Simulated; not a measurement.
**GeSb4Te4: F on a Te site**

What does F on a Te site do to the electrons of GeSb4Te4 (P-3m1 host)? The defect is relaxed in a supercell and its densities are compared with the perfect crystal's.

Computed with an electronic-structure code (DFT PBE, scalar-relativistic, plane waves, PAW, unless a step's input says otherwise).

## 1. Starting point

It takes space group P-3m1 (No. 164, trigonal). Conventional cell: a = 4.334 Å, b = 4.334 Å, c = 17.367 Å, α = 90.00°, β = 90.00°, γ = 120.00°. Ge (site symmetry -3m) is surrounded by 6 Te at 3.03 Å. Around Sb (site symmetry 3m) lie 3 Sb at 2.94 Å. Around Sb (site symmetry 3m) lie 6 Te at 3.03 to 3.21 Å. Te (site symmetry 3m) has 3 Ge at 3.03 Å and 3 Sb at 3.21 Å in its first shell of neighbours. Around Te (site symmetry 3m) lie 3 Sb at 3.03 Å.

Coordinates:

```cif
data_structure
_symmetry_space_group_name_H-M 'P 1'
_symmetry_Int_Tables_number 1
_cell_length_a 8.6685
_cell_length_b 8.6685
_cell_length_c 17.3673
_cell_angle_alpha 90.000
_cell_angle_beta 90.000
_cell_angle_gamma 120.000
_cell_volume 1130.19
loop_
_atom_site_label
_atom_site_type_symbol
_atom_site_fract_x
_atom_site_fract_y
_atom_site_fract_z
_atom_site_occupancy
Ge1 Ge 0.00000 0.00000 0.00000 1
Ge2 Ge 0.00000 0.50000 0.00000 1
Ge3 Ge 0.50000 0.00000 0.00000 1
Ge4 Ge 0.50000 0.50000 0.00000 1
Sb1 Sb 0.16667 0.33333 0.54452 1
Sb2 Sb 0.16667 0.83333 0.54452 1
Sb3 Sb 0.66667 0.33333 0.54452 1
Sb4 Sb 0.66667 0.83333 0.54452 1
Sb5 Sb 0.33333 0.16667 0.45548 1
Sb6 Sb 0.33333 0.66667 0.45548 1
Sb7 Sb 0.83333 0.16667 0.45548 1
Sb8 Sb 0.83333 0.66667 0.45548 1
Sb9 Sb 0.33333 0.16667 0.78579 1
Sb10 Sb 0.33333 0.66667 0.78579 1
Sb11 Sb 0.83333 0.16667 0.78579 1
Sb12 Sb 0.83333 0.66667 0.78579 1
Sb13 Sb 0.16667 0.33333 0.21421 1
Sb14 Sb 0.16667 0.83333 0.21421 1
Sb15 Sb 0.66667 0.33333 0.21421 1
Sb16 Sb 0.66667 0.83333 0.21421 1
Te1 Te 0.16667 0.33333 0.90180 1
Te2 Te 0.16667 0.83333 0.90180 1
Te3 Te 0.66667 0.33333 0.90180 1
Te4 Te 0.66667 0.83333 0.90180 1
Te5 Te 0.33333 0.16667 0.09820 1
Te6 Te 0.33333 0.66667 0.09820 1
Te7 Te 0.83333 0.16667 0.09820 1
Te8 Te 0.83333 0.66667 0.09820 1
Te9 Te 0.00000 0.00000 0.68722 1
Te10 Te 0.00000 0.50000 0.68722 1
Te11 Te 0.50000 0.00000 0.68722 1
Te12 Te 0.50000 0.50000 0.68722 1
Te13 Te 0.00000 0.00000 0.31278 1
Te14 Te 0.00000 0.50000 0.31278 1
Te15 Te 0.50000 0.00000 0.31278 1
Te16 Te 0.50000 0.50000 0.31278 1
```

The runs take a perfect supercell of 36 atoms; the defect goes to fractional position (0.167, 0.333, 0.902).

## 2. The perfect supercell

Contents of input.yaml:

```yaml
crystal:
  lattice:
    - [8.668499, 0.0, 0.0]
    - [-4.334249, 7.50714, 0.0]
    - [0.0, 0.0, 17.367316]
  atoms:
    - { symbol: Ge, position: [0.0, 0.0, 0.0] }
    - { symbol: Ge, position: [0.0, 0.5, 0.0] }
    - { symbol: Ge, position: [0.5, 0.0, 0.0] }
    - { symbol: Ge, position: [0.5, 0.5, 0.0] }
    - { symbol: Sb, position: [0.166667, 0.333333, 0.54452] }
    - { symbol: Sb, position: [0.166667, 0.833333, 0.54452] }
    - { symbol: Sb, position: [0.666667, 0.333333, 0.54452] }
    - { symbol: Sb, position: [0.666667, 0.833333, 0.54452] }
    - { symbol: Sb, position: [0.333333, 0.166667, 0.45548] }
    - { symbol: Sb, position: [0.333333, 0.666667, 0.45548] }
    - { symbol: Sb, position: [0.833333, 0.166667, 0.45548] }
    - { symbol: Sb, position: [0.833333, 0.666667, 0.45548] }
    - { symbol: Sb, position: [0.333333, 0.166667, 0.78579] }
    - { symbol: Sb, position: [0.333333, 0.666667, 0.78579] }
    - { symbol: Sb, position: [0.833333, 0.166667, 0.78579] }
    - { symbol: Sb, position: [0.833333, 0.666667, 0.78579] }
    - { symbol: Sb, position: [0.166667, 0.333333, 0.21421] }
    - { symbol: Sb, position: [0.166667, 0.833333, 0.21421] }
    - { symbol: Sb, position: [0.666667, 0.333333, 0.21421] }
    - { symbol: Sb, position: [0.666667, 0.833333, 0.21421] }
    - { symbol: Te, position: [0.166667, 0.333333, 0.9018] }
    - { symbol: Te, position: [0.166667, 0.833333, 0.9018] }
    - { symbol: Te, position: [0.666667, 0.333333, 0.9018] }
    - { symbol: Te, position: [0.666667, 0.833333, 0.9018] }
    - { symbol: Te, position: [0.333333, 0.166667, 0.0982] }
    - { symbol: Te, position: [0.333333, 0.666667, 0.0982] }
    - { symbol: Te, position: [0.833333, 0.166667, 0.0982] }
    - { symbol: Te, position: [0.833333, 0.666667, 0.0982] }
    - { symbol: Te, position: [0.0, 0.0, 0.687221] }
    - { symbol: Te, position: [0.0, 0.5, 0.687221] }
    - { symbol: Te, position: [0.5, 0.0, 0.687221] }
    - { symbol: Te, position: [0.5, 0.5, 0.687221] }
    - { symbol: Te, position: [0.0, 0.0, 0.312779] }
    - { symbol: Te, position: [0.0, 0.5, 0.312779] }
    - { symbol: Te, position: [0.5, 0.0, 0.312779] }
    - { symbol: Te, position: [0.5, 0.5, 0.312779] }
basis:
  ecutwfc: 420
  fft_grid_basis: typed
kpoints:
  mp_grid: { grid: [3, 3, 1] }
hamiltonian:
  xc: pbe
  pseudopotentials: { kind: paw }
scf:
  occupations: { method: gaussian, width: 0.05 }
output:
  forces: true
  stress: false
  eigenvalues: true
  bader: false
  write_density: true
  volumetric_format: npy
```

Command:

```console
$ dft run input.yaml --threads 8 --pin off --max-ram 16384MiB --backend cpu --events-out ev --progress --plain --runs-dir out
```

The program printed, shortened:

```text
Warning: the atoms were moved onto the symmetric positions of the space group found under crystal.symmetry.tolerance 1.0e-5 (fractional; no operation is sought that the atoms, as they stand in a round, miss by more than twice it, and no atom is moved by as much as it), and the run uses [...]
Warning: RAYON_NUM_THREADS=8 ignored (pool sized by the plan → 8); use --threads N
[...]
Pseudopotentials: kind: paw
Pseudopotential: Ge, paw, valence charge 14, recommended cutoff 420 eV (normal), Ge.paw
Pseudopotential: Sb, paw, valence charge 15, recommended cutoff 420 eV (normal), Sb.paw
Pseudopotential: Te, paw, valence charge 16, recommended cutoff 420 eV (normal), Te.paw
Functional definition: PBE
[...]
Crystal: 36 atoms, lattice volume = 1130.189 Å³
[...]
SCF iter   9: F=-232614.122148 eV  HF=-232614.122148 eV  |F-HF|=1.02e-8  |Δ(HF+E_count)|=   5.30e-8  Δρ=9.49e-7  dr2=1.54e-8  ethr=1.81e-11  ⟨swp⟩=11.3  Hψ=4524  notcnv=0
[...]
SCF converged after 9 iterations
Free energy (F): -232614.122148 eV
[...]
E sigma→0 (E₀):  -232614.119752 eV
Entropy (-TS):   -0.004792 eV (-0.133 meV/atom)
Fermi energy:    9.324766 eV
[...]
--- Forces (eV/Å), atoms counted from 1 ---
  atom   1  Ge     0.00000000    -0.00000000    -0.00000000
  atom   2  Ge     0.00000000     0.00000000    -0.00000000
  atom   3  Ge    -0.00000000    -0.00000000    -0.00000000
  atom   4  Ge    -0.00000000     0.00000000    -0.00000000
  atom   5  Sb    -0.00000000     0.00000000    -0.00869038
  atom   6  Sb    -0.00000000     0.00000000    -0.00869038
  atom   7  Sb    -0.00000000     0.00000000    -0.00869038
  atom   8  Sb    -0.00000000     0.00000000    -0.00869038
[...]
--- Band table (eV) ---
[...]
```

Run time: 23 s. Hardware: 8 threads of Arm Neoverse N1, shared host; peak memory 4.9 GiB.

[end of part 1 of 4]
